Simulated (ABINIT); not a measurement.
Set up this calculation in ABINIT 10.8.3 (patched build), as the native input.

* Task: relaxation of cell and atoms
* Functional: LDA
* Potentials or basis: JTH PAW LDA v2.0
* Cutoff: 707 eV
* k mesh: 8 × 8 × 6
* Occupations: fermi-dirac, width 0.05 eV
* Spin: no spin polarisation
* Cell freedom (optcell): 2
* Cutoff smearing ecutsm (Ha): 0.5
* Optimiser (ionmov): 22
* Force stop (Ha/bohr): 0.0005
* Fine-grid cutoff: 1306.15 eV

ZrTiN2:

```
Zr Ti N
1.0
     3.15874    0.00000    0.00000
     0.00000    3.15874    0.00000
     0.00000    0.00000    4.45966
Zr Ti N
1 1 2
Direct
  0.00000 0.00000 0.00000
  0.50000 0.50000 0.50000
  0.50000 0.50000 0.00000
  0.00000 0.00000 0.50000
```

The cell comes from a database or a generator and needn't be the stable form of this composition.

One way to write it, as run:

run.abi

```
pp_dirpath "./"
pseudos "Zr.LDA_PW-JTH.xml, Ti.LDA_PW-JTH.xml, N.LDA_PW-JTH.xml"

acell 5.9691591681 5.9691591681 8.4275416781
rprim
     1.0000000000     0.0000000000     0.0000000000
     0.0000000000     1.0000000000     0.0000000000
     0.0000000000     0.0000000000     1.0000000000
ntypat 3
znucl 40 22 7
natom 4
typat 1 2 3 3
xred
     0.0000000000     0.0000000000     0.0000000000
     0.5000000000     0.5000000000     0.5000000000
     0.5000000000     0.5000000000     0.0000000000
     0.0000000000     0.0000000000     0.5000000000
chkprim 0
chksymtnons 0
tolsym 1.0e-6

ecut 26.0
pawecutdg 48.0

kptopt 1
ngkpt 8 8 6
nshiftk 1
shiftk 0.0 0.0 0.0

ixc 7

nband 21
occopt 3
tsmear 0.00183747

nstep 100
tolvrs 1.0e-9

iomode 3
prtwf 0
prtden 0
prteig 0
prtebands 0

ionmov 22
ntime 60
tolmxf 0.0005
optcell 2
dilatmx 1.08
ecutsm 0.5
```

Potentials or basis: JTH PAW LDA v2.0.

Launch:

```console
$ mpirun --bind-to none -np 4 abinit run.abi > log 2>&1
```

Results of the run:

```yaml
Relaxed_volume: 10.49 Å³/atom
Relaxed_cell: a = 3.096 Å, b = 3.096 Å, c = 4.377 Å, α = 90.00°, β = 90.00°, γ = 90.00°
Space_group_after_relaxing_to_0.05_Å: P4/mmm (No. 123)
Energy_gained_by_relaxing: 32.0 meV/atom
Ionic_steps: 4
Pressure_after_relaxing: 0.0 GPa
Band_gap_on_the_k_mesh: none (metal or under the smearing width)
Valence_electrons_inside_the_program's_atomic_spheres: Zr 9.20; Ti 10.31; N 2.58, 2.55
```

Wall time 96 s on 4 MPI ranks on Arm Neoverse V2, on a shared host, peak memory 0.52 GiB a rank.
